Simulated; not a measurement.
**A two-dimensional sheet of SnO: a line through an energy map**

Aim: follow the energy of a two-dimensional sheet of SnO (4 atoms in the cell) along one coordinate, thickness: height of Sn4 above Sn1, all heights scaled alike, with the other held at lattice constant a of the sheet (both vectors scaled alike) = 3.719 Å.

Computed with an electronic-structure code (DFT PBE+D3(BJ), scalar-relativistic, plane waves, PAW, unless a step's input says otherwise).

18 further runs of the same task are left out: 18 set aside as unsound or not needed.

## (1) The system as given

Symmetry: P4/nmm, No. 129, tetragonal system. Conventional cell: a = 3.719 Å, b = 3.719 Å, c = 30.633 Å, α = 90.00°, β = 90.00°, γ = 90.00°. Around Sn (site symmetry 4mm) lie 4 O at 2.14 Å. O (site symmetry -4m2) is surrounded by 4 Sn at 2.14 Å.

Coordinates:

```
Sn O
1.0
     3.71900    0.00000    0.00000
     0.00000    3.71900    0.00000
     0.00000    0.00000   30.63340
Sn O
2 2
Cartesian
  1.8595 0.0000 14.2577
  0.0000 1.8595 16.3757
  0.0000 0.0000 15.3167
  1.8595 1.8595 15.3167
```

This is the geometry of the first run shown, built on a cell relaxed beforehand with the same method.

## (2) What is varied

Atoms count from 1 in the order of the input.

The lattice constant and the thickness of a sheet are varied, nothing relaxed.

- lattice constant a of the sheet (both vectors scaled alike): 7 values from 3.515 to 4.126 Å
- thickness: height of Sn4 above Sn1, all heights scaled alike: 7 values from 2.118 to 2.610 Å

Nothing else is relaxed. Points are written as (first, second).

## (3) Point (3.719 Å, 2.118 Å)

Along c the cell is not periodic, so the sheet has no images above or below.

Input file input.yaml:

```yaml
crystal:
  lattice:
    - [3.719, 0.0, 0.0]
    - [0.0, 3.719, 0.0]
    - [0.0, 0.0, 30.6334027786]
  atoms:
    - { symbol: Sn, position: [0.5, 0.0, 0.4654298934] }
    - { symbol: O, position: [0.0, 0.0, 0.5] }
    - { symbol: O, position: [0.5, 0.5, 0.5] }
    - { symbol: Sn, position: [0.0, 0.5, 0.5345701066] }
  periodic: [true, true, false]
basis:
  ecutwfc: 420
kpoints:
  mp_grid: { grid: [6, 6, 1] }
hamiltonian:
  xc: pbe
  dispersion: d3bj
scf:
  occupations: { method: gaussian, width: 0.02 }
output:
  forces: true
  stress: true
  eigenvalues: true
```

Run with:

```
$ dft run input.yaml --threads 1 --pin off --max-ram 3072MiB --backend cpu --events-out ev --progress --plain --runs-dir out
```

Standard output:

```text
Warning: RAYON_NUM_THREADS=1 ignored (pool sized by the plan → 1); use --threads N
Engine: dft, x86_64-unknown-linux-gnu
Pseudopotentials: kind: paw
Pseudopotential: Sn, paw, valence charge 14, recommended cutoff 420 eV (normal), Sn.paw
Pseudopotential: O, paw, valence charge 6, recommended cutoff 420 eV (normal), O.paw
Functional definition: PBE
  parameter kappa = 0.804
  parameter beta = 0.06672455060314922
  exchange = pbe_x(kappa = kappa, mu = beta*pi^2/3)
  correlation = pbe_c(beta = beta)
Crystal: 4 atoms, lattice volume = 423.689 Å³
Basis set: ecut = 420 eV, 8287 PW (Γ), exchange–correlation on 50×50×432 points (8 copies of the dense FFT grid, shifted against one another)
Bands: 24, of which v1, the nominal top of the filled ones, is band 20 counted from 1 (19 counted from 0)
Symmetry: 16 space group operations
Space group: P4/nmm (ITA 129), of the structure as read, at distance tolerance 7.5e-5 Å
k-points: 10 of 36
Non-local potential: Sn, projectors of the file, l = 0: 2, l = 1: 2, l = 2: 2, l = 3: 2
Non-local potential: O, projectors of the file, l = 0: 2, l = 1: 2, l = 2: 1
PAW form: soft (Blöchl's): semilocal exchange-correlation on the pseudo side does not see the compensation charge
PAW one-centre angular grid: Sn, 590 points (default); XC on 64 Gauss nodes
PAW one-centre angular grid: O, 110 points (default); XC on 64 Gauss nodes
Initial density: superposition of atomic densities (neutral atoms: chi_scale 0, normalization atom), corrected by the library's trained network
Initial wavefunctions: pseudopotential atomic-orbital guess
Functional: x = pbe(κ = 0.804, μ = 0.2195149727645171), c = pbe(β = 0.06672455060314922)
SCF iter   1: F=—  HF=-13183.244983 eV  |F-HF|=—  |Δ(HF+E_count)|=         —  Δρ=8.24e-4  dr2=2.89e-3  ethr=1.77e-3  ⟨swp⟩=10.3  Hψ=1612  notcnv=0
preconditioner: auto → Resta (q_TF=auto, 1.841 Å⁻¹)  ε∞=1.4  [insulator: Δε(μ)=2.686 eV  Ē_g=18.327 eV  σ=0.020 eV  W_gap=1.00  n_scr=44 (ndim 8)  ℏωp=11.4 eV  f_vac=0.792  D(μ)=0.00/eV (n_scr^D=0)  ε∞_Penn≈1.4  vacuum switching on, ρ_ref=2.4e-2 e/Å³]
SCF iter   2: F=—  HF=-13183.252095 eV  |F-HF|=—  |Δ(HF+E_count)|=   7.11e-3  Δρ=5.00e-4  dr2=1.22e-3  ethr=7.24e-6  ⟨swp⟩=4.0  Hψ=848  notcnv=0
SCF iter   3: F=—  HF=-13183.255181 eV  |F-HF|=—  |Δ(HF+E_count)|=   3.09e-3  Δρ=4.78e-4  dr2=1.09e-3  ethr=3.05e-6  ⟨swp⟩=5.1  Hψ=674  notcnv=0
SCF iter   4: F=—  HF=-13183.255394 eV  |F-HF|=—  |Δ(HF+E_count)|=   2.13e-4  Δρ=6.89e-5  dr2=4.35e-5  ethr=2.73e-6  ⟨swp⟩=3.2  Hψ=389  notcnv=0
SCF iter   5: F=—  HF=-13183.255260 eV  |F-HF|=—  |Δ(HF+E_count)|=   1.34e-4  Δρ=3.11e-5  dr2=7.12e-6  ethr=1.09e-7  ⟨swp⟩=3.5  Hψ=599  notcnv=0
SCF iter   6: F=—  HF=-13183.255264 eV  |F-HF|=—  |Δ(HF+E_count)|=   3.80e-6  Δρ=7.43e-6  dr2=1.96e-7  ethr=1.78e-8  ⟨swp⟩=3.5  Hψ=528  notcnv=0
SCF iter   7: F=-13183.255265 eV  HF=-13183.255265 eV  |F-HF|=3.37e-8  |Δ(HF+E_count)|=   9.85e-7  Δρ=1.53e-6  dr2=3.37e-8  ethr=2.50e-10  ⟨swp⟩=13.3  Hψ=1577  notcnv=0
SCF 1 converged in 7 iterations: F = -13183.255265 eV  dr2 = 3.37e-8
SCF converged after 7 iterations
Free energy (F): -13183.255265 eV
Harris-Foulkes:  -13183.255265 eV  (|F-HF|=3.37e-8)
Internal energy: -13183.255265 eV  (E = F + TS)
E sigma→0 (E₀):  -13183.255265 eV
Fermi energy:    -4.214849 eV
--- Per-component energies (eV) ---
  E_band       = -773.164970
  E_kinetic    = 732.625442
  E_local      = -70545.756539  (includes V_loc(G=0)·N_el)
  E_nonlocal   = 33.039265
  E_hartree    = 35086.795093
  E_xc         = -914.883885
  E_vxc        = -383.096079  (∫ρ·V_xc dr)
  E_paw        = -8590.340538  (= ΣΔE_a)
  E_vpaw       = -783.546997  (= ΣTr[D̂ρ^β])
  E_aug_tail   = 0.004959  (compensation charges beyond the density's cutoff)
  E_ewald      = 31015.851021
  E_disp       = -0.590082  (pairwise vdW)
  E_smearing   = -0.000000  (= −TS)
  E_closure    = -0.000000  (closes the sum)
  Σ components = -13183.255265   (vs F -13183.255265, Δ=0.00e0)
--- Forces (eV/Å), atoms counted from 1 ---
  atom   1  Sn     0.00000000     0.00000000    -3.31914301
  atom   2  O      0.00000000     0.00000000    -0.00000000
  atom   3  O     -0.00000000     0.00000000     0.00000000
  atom   4  Sn    -0.00000000     0.00000000     3.31914301
  max |Σ_I F_I| component: 4.44e-16 eV/Å
--- 2D stress c σ (N/m, compression-positive) ---
        7.856026       0.000000       0.000000
        0.000000       7.856026       0.000000
        0.000000       0.000000       0.000000
  P = ½ c Tr σ = 7.8560 N/m
--- Band table (eV; the first three rows and the last of 10) ---
  k-point 0: bands = ["-26.9041", "-26.2052", "-26.0912", "-26.0814", "-26.0814", "-26.0082", "-25.9963", "-25.9347", "-25.9230", "-25.9230", "-25.5733", "-22.3440", "-13.2074", "-11.6797", "-11.6797", "-9.1044", "-8.5081", "-8.4200", "-8.4200", "-5.6340", "-2.8679", "-2.4212", "-0.2516", "-0.0993"]
  k-point 1: bands = ["-26.8900", "-26.3924", "-26.0821", "-26.0703", "-26.0679", "-26.0236", "-25.9818", "-25.9332", "-25.9180", "-25.9044", "-25.2488", "-22.5157", "-13.2072", "-11.6057", "-11.4898", "-10.0438", "-8.7595", "-8.6781", "-7.8354", "-5.5894", "-2.2003", "-1.7903", "-0.7878", "0.0410"]
  k-point 2: bands = ["-26.8500", "-26.6224", "-26.0820", "-26.0523", "-26.0436", "-26.0263", "-25.9437", "-25.9275", "-25.9144", "-25.8993", "-24.5784", "-23.0230", "-13.0860", "-11.4274", "-11.1767", "-10.9559", "-9.4299", "-9.3451", "-7.0115", "-5.6056", "-1.9420", "-1.5858", "-0.4645", "-0.1910"]
  k-point 9: bands = ["-26.8157", "-26.8157", "-26.0366", "-26.0366", "-26.0050", "-26.0050", "-25.8978", "-25.8978", "-25.8876", "-25.8876", "-23.4761", "-23.4761", "-14.5300", "-14.5300", "-10.5030", "-10.5030", "-7.6574", "-7.6574", "-6.0666", "-6.0666", "-2.2000", "-2.2000", "0.0246", "0.0246"]
```

It took 6.8 s on 1 thread of AMD EPYC 7R43 (Zen 3), shared host; peak memory 0.58 GiB.

Read from this run: gap on the mesh 2.69 eV; ionisation potential 5.56 eV; electron affinity 2.87 eV.

## (4) Changing settings: mp_grid.grid [2, 2, 1], mixing.algorithm broyden, mixing.beta 0.05, mixing.ndim 2

Changes to input.yaml since step 3:

```diff
@@ -14,3 +14,3 @@
 kpoints:
-  mp_grid: { grid: [6, 6, 1] }
+  mp_grid: { grid: [2, 2, 1] }
 hamiltonian:
@@ -20,5 +20,6 @@
   occupations: { method: gaussian, width: 0.02 }
+  mixing: { algorithm: broyden, beta: 0.05, ndim: 2 }
 output:
   forces: true
+  eigenvalues: true
   stress: true
-  eigenvalues: true
```

Run with:

```
$ dft run input.yaml --threads 1 --pin off --max-ram 3072MiB --backend cpu --events-out ev --progress --plain --runs-dir out
```

Standard output:

```text
Warning: RAYON_NUM_THREADS=1 ignored (pool sized by the plan → 1); use --threads N
[... 9 set-up lines as earlier in the session ...]
Crystal: 4 atoms, lattice volume = 423.689 Å³
Basis set: ecut = 420 eV, 8287 PW (Γ), exchange–correlation on 50×50×432 points (8 copies of the dense FFT grid, shifted against one another)
Bands: 24, of which v1, the nominal top of the filled ones, is band 20 counted from 1 (19 counted from 0)
[... 2 set-up lines as earlier in the session ...]
k-points: 3 of 4
[... 8 set-up lines as earlier in the session ...]
SCF iter   1: F=—  HF=-13183.076752 eV  |F-HF|=—  |Δ(HF+E_count)|=         —  Δρ=2.64e-3  dr2=1.09e-2  ethr=1.77e-3  ⟨swp⟩=10.0  Hψ=467  notcnv=0
preconditioner: auto → Resta (q_TF=auto, 1.841 Å⁻¹)  ε∞=1.4  [insulator: Δε(μ)=2.758 eV  Ē_g=18.208 eV  σ=0.020 eV  W_gap=1.00  n_scr=44 (ndim 2)  ℏωp=11.4 eV  f_vac=0.792  D(μ)=0.00/eV (n_scr^D=0)  ε∞_Penn≈1.4  vacuum switching on, ρ_ref=2.4e-2 e/Å³]
SCF iter   2: F=—  HF=-13183.077461 eV  |F-HF|=—  |Δ(HF+E_count)|=   7.10e-4  Δρ=2.49e-3  dr2=9.17e-3  ethr=2.73e-5  ⟨swp⟩=3.7  Hψ=172  notcnv=0  κ⁻¹=1.0e0(r=1)
SCF iter   3: F=—  HF=-13183.078245 eV  |F-HF|=—  |Δ(HF+E_count)|=   7.84e-4  Δρ=2.23e-3  dr2=7.39e-3  ethr=2.29e-5  ⟨swp⟩=1.7  Hψ=77  notcnv=0  κ⁻¹=1.2e-1(r=2)
SCF iter   4: F=—  HF=-13183.084446 eV  |F-HF|=—  |Δ(HF+E_count)|=   6.20e-3  Δρ=5.17e-4  dr2=1.02e-3  ethr=1.85e-5  ⟨swp⟩=5.3  Hψ=184  notcnv=0  κ⁻¹=4.3e-5(r=2)
SCF iter   5: F=—  HF=-13183.084753 eV  |F-HF|=—  |Δ(HF+E_count)|=   3.07e-4  Δρ=6.73e-4  dr2=1.74e-3  ethr=2.56e-6  ⟨swp⟩=2.0  Hψ=103  notcnv=0  κ⁻¹=6.3e-3(r=2)
SCF iter   6: F=—  HF=-13183.084265 eV  |F-HF|=—  |Δ(HF+E_count)|=   4.88e-4  Δρ=1.53e-4  dr2=9.94e-5  ethr=2.56e-6  ⟨swp⟩=3.0  Hψ=167  notcnv=0  κ⁻¹=3.0e-3(r=2)
SCF iter   7: F=—  HF=-13183.084234 eV  |F-HF|=—  |Δ(HF+E_count)|=   3.09e-5  Δρ=1.34e-4  dr2=7.95e-5  ethr=2.48e-7  ⟨swp⟩=1.7  Hψ=89  notcnv=0  κ⁻¹=2.2e-3(r=2)
SCF iter   8: F=—  HF=-13183.084296 eV  |F-HF|=—  |Δ(HF+E_count)|=   6.18e-5  Δρ=1.39e-4  dr2=6.02e-5  ethr=1.99e-7  ⟨swp⟩=2.7  Hψ=96  notcnv=0  κ⁻¹=1.7e-1(r=2)
SCF iter   9: F=—  HF=-13183.084301 eV  |F-HF|=—  |Δ(HF+E_count)|=   4.53e-6  Δρ=1.38e-4  dr2=4.79e-5  ethr=1.50e-7  ⟨swp⟩=2.3  Hψ=117  notcnv=0  κ⁻¹=2.4e-1(r=2)
SCF iter  10: F=—  HF=-13183.084297 eV  |F-HF|=—  |Δ(HF+E_count)|=   3.14e-6  Δρ=1.16e-4  dr2=3.53e-5  ethr=1.20e-7  ⟨swp⟩=1.3  Hψ=74  notcnv=0  κ⁻¹=1.4e-1(r=2)
SCF iter  11: F=—  HF=-13183.084280 eV  |F-HF|=—  |Δ(HF+E_count)|=   1.72e-5  Δρ=6.28e-5  dr2=1.64e-5  ethr=8.83e-8  ⟨swp⟩=4.0  Hψ=158  notcnv=0  κ⁻¹=2.3e-2(r=2)
SCF iter  12: F=—  HF=-13183.084282 eV  |F-HF|=—  |Δ(HF+E_count)|=   1.80e-6  Δρ=5.43e-5  dr2=1.29e-5  ethr=4.10e-8  ⟨swp⟩=2.0  Hψ=77  notcnv=0  κ⁻¹=1.5e-2(r=2)
SCF iter  13: F=—  HF=-13183.084281 eV  |F-HF|=—  |Δ(HF+E_count)|=   5.54e-7  Δρ=3.99e-5  dr2=6.95e-6  ethr=3.22e-8  ⟨swp⟩=3.0  Hψ=148  notcnv=0  κ⁻¹=3.6e-2(r=2)
SCF iter  14: F=—  HF=-13183.084282 eV  |F-HF|=—  |Δ(HF+E_count)|=   7.03e-7  Δρ=3.80e-5  dr2=6.27e-6  ethr=1.74e-8  ⟨swp⟩=1.3  Hψ=85  notcnv=0  κ⁻¹=5.2e-3(r=2)
SCF iter  15: F=—  HF=-13183.084289 eV  |F-HF|=—  |Δ(HF+E_count)|=   7.22e-6  Δρ=4.00e-5  dr2=4.42e-6  ethr=1.57e-8  ⟨swp⟩=3.3  Hψ=147  notcnv=0  κ⁻¹=6.7e-3(r=2)
SCF iter  16: F=—  HF=-13183.084290 eV  |F-HF|=—  |Δ(HF+E_count)|=   3.26e-7  Δρ=3.49e-5  dr2=3.62e-6  ethr=1.10e-8  ⟨swp⟩=2.3  Hψ=86  notcnv=0  κ⁻¹=1.0e-1(r=2)
SCF iter  17: F=—  HF=-13183.084292 eV  |F-HF|=—  |Δ(HF+E_count)|=   2.30e-6  Δρ=3.41e-5  dr2=3.14e-6  ethr=9.06e-9  ⟨swp⟩=1.7  Hψ=86  notcnv=0  κ⁻¹=1.4e-1(r=2)
SCF iter  18: F=—  HF=-13183.084297 eV  |F-HF|=—  |Δ(HF+E_count)|=   4.57e-6  Δρ=3.31e-5  dr2=2.33e-6  ethr=7.85e-9  ⟨swp⟩=2.0  Hψ=92  notcnv=0  κ⁻¹=1.2e-2(r=2)
SCF iter  19: F=—  HF=-13183.084299 eV  |F-HF|=—  |Δ(HF+E_count)|=   2.34e-6  Δρ=3.01e-5  dr2=1.58e-6  ethr=5.82e-9  ⟨swp⟩=2.7  Hψ=147  notcnv=0  κ⁻¹=4.0e-1(r=2)
SCF iter  20: F=—  HF=-13183.084299 eV  |F-HF|=—  |Δ(HF+E_count)|=   5.74e-8  Δρ=2.86e-5  dr2=1.40e-6  ethr=3.96e-9  ⟨swp⟩=1.0  Hψ=72  notcnv=0  κ⁻¹=8.8e-3(r=2)
SCF iter  21: F=—  HF=-13183.084300 eV  |F-HF|=—  |Δ(HF+E_count)|=   1.31e-6  Δρ=1.73e-5  dr2=6.72e-7  ethr=3.50e-9  ⟨swp⟩=3.3  Hψ=152  notcnv=0  κ⁻¹=6.2e-3(r=2)
SCF iter  22: F=—  HF=-13183.084300 eV  |F-HF|=—  |Δ(HF+E_count)|=   2.40e-8  Δρ=1.63e-5  dr2=5.11e-7  ethr=1.68e-9  ⟨swp⟩=2.0  Hψ=97  notcnv=0  κ⁻¹=1.1e-1(r=2)
SCF iter  23: F=—  HF=-13183.084300 eV  |F-HF|=—  |Δ(HF+E_count)|=   2.63e-8  Δρ=1.48e-5  dr2=4.52e-7  ethr=1.28e-9  ⟨swp⟩=2.0  Hψ=98  notcnv=0  κ⁻¹=2.7e-2(r=2)
SCF iter  24: F=—  HF=-13183.084300 eV  |F-HF|=—  |Δ(HF+E_count)|=   3.32e-7  Δρ=9.97e-6  dr2=3.32e-7  ethr=1.13e-9  ⟨swp⟩=2.0  Hψ=102  notcnv=0  κ⁻¹=9.3e-2(r=2)
SCF iter  25: F=—  HF=-13183.084300 eV  |F-HF|=—  |Δ(HF+E_count)|=   5.60e-8  Δρ=9.03e-6  dr2=3.01e-7  ethr=8.30e-10  ⟨swp⟩=1.3  Hψ=90  notcnv=0  κ⁻¹=7.2e-3(r=2)
SCF iter  26: F=-13183.084300 eV  HF=-13183.084300 eV  |F-HF|=7.60e-9  |Δ(HF+E_count)|=   6.21e-7  Δρ=1.78e-6  dr2=1.18e-8  ethr=2.50e-10  ⟨swp⟩=7.7  Hψ=427  notcnv=0
SCF 1 converged in 26 iterations: F = -13183.084300 eV  dr2 = 1.18e-8
SCF converged after 26 iterations
Stability not checked: this state was not tested for a lower state beside it, because the mixer in use, unlike msr1, does not test its closes by its own steps (another_mixer; see scf.mixing.algorithm and scf.lower_state_search)
Free energy (F): -13183.084300 eV
Harris-Foulkes:  -13183.084300 eV  (|F-HF|=7.60e-9)
Internal energy: -13183.084300 eV  (E = F + TS)
E sigma→0 (E₀):  -13183.084300 eV
Fermi energy:    -4.138091 eV
--- Per-component energies (eV) ---
  E_band       = -767.008821
  E_kinetic    = 733.031851
  E_local      = -70551.731760  (includes V_loc(G=0)·N_el)
  E_nonlocal   = 32.967840
  E_hartree    = 35092.370529
  E_xc         = -915.287633
  E_vxc        = -383.551013  (∫ρ·V_xc dr)
  E_paw        = -8589.701029  (= ΣΔE_a)
  E_vpaw       = -782.462683  (= ΣTr[D̂ρ^β])
  E_aug_tail   = 0.004964  (compensation charges beyond the density's cutoff)
  E_ewald      = 31015.851021
  E_disp       = -0.590082  (pairwise vdW)
  E_smearing   = -0.000000  (= −TS)
  E_closure    = 0.000000  (closes the sum)
  Σ components = -13183.084300   (vs F -13183.084300, Δ=0.00e0)
--- Forces (eV/Å), atoms counted from 1 ---
  atom   1  Sn     0.00000000     0.00000000    -3.29653479
  atom   2  O      0.00000000     0.00000000    -0.00000000
  atom   3  O      0.00000000     0.00000000     0.00000000
  atom   4  Sn     0.00000000     0.00000000     3.29653479
  max |Σ_I F_I| component: 8.88e-16 eV/Å
--- 2D stress c σ (N/m, compression-positive) ---
        8.811281      -0.000000       0.000000
       -0.000000       8.811281       0.000000
        0.000000       0.000000       0.000000
  P = ½ c Tr σ = 8.8113 N/m
--- Band table (eV) ---
  k-point 0: bands = ["-26.7415", "-26.0604", "-25.9109", "-25.8985", "-25.8985", "-25.8253", "-25.8131", "-25.7514", "-25.7393", "-25.7393", "-25.4201", "-22.2184", "-13.0942", "-11.5503", "-11.5503", "-8.9764", "-8.4265", "-8.2969", "-8.2969", "-5.5329", "-2.7433", "-2.3179", "-0.2442", "-0.0918"]
  k-point 1: bands = ["-26.6105", "-26.6105", "-25.8911", "-25.8911", "-25.8390", "-25.8390", "-25.7356", "-25.7356", "-25.7239", "-25.7239", "-23.6421", "-23.6421", "-12.3986", "-12.3986", "-10.2611", "-10.2611", "-10.0555", "-10.0555", "-5.9743", "-5.9743", "-2.1685", "-2.1685", "0.5835", "0.5835"]
  k-point 2: bands = ["-26.6530", "-26.6530", "-25.8541", "-25.8541", "-25.8236", "-25.8236", "-25.7140", "-25.7140", "-25.7033", "-25.7033", "-23.3463", "-23.3463", "-14.3953", "-14.3953", "-10.4134", "-10.4134", "-7.5355", "-7.5355", "-5.9362", "-5.9362", "-2.0771", "-2.0771", "0.1340", "0.1340"]
```

Run time: 5.7 s. Hardware: 1 thread of AMD EPYC 7R43 (Zen 3), shared host; peak memory 0.51 GiB.

| run | ending | energy change | gap (eV) | force (eV/Å) | cycles | time |
| --- | --- | --- | --- | --- | --- | --- |
| step 3 | converged | 0 | 2.69 | 3.32 | 7 | 6.8 s |
| variant | converged | +42.7 meV/atom | 2.79 | 3.30 | 26 | 5.7 s |

Changing the k-point mesh and mixing moves the energy by +42.7 meV/atom, and the gap on the mesh goes from 2.69 to 2.79 eV and the largest force goes from 3.32 to 3.30 eV/Å. Sampling errors of the energy have no fixed sign. Of the settings changed, the mesh is the one that moves energies this far. A gap read on a mesh depends on which points the mesh holds, and a coarse mesh shifts the density too. The variant is not converged in its settings.

(Continued in part 2 of 3.)
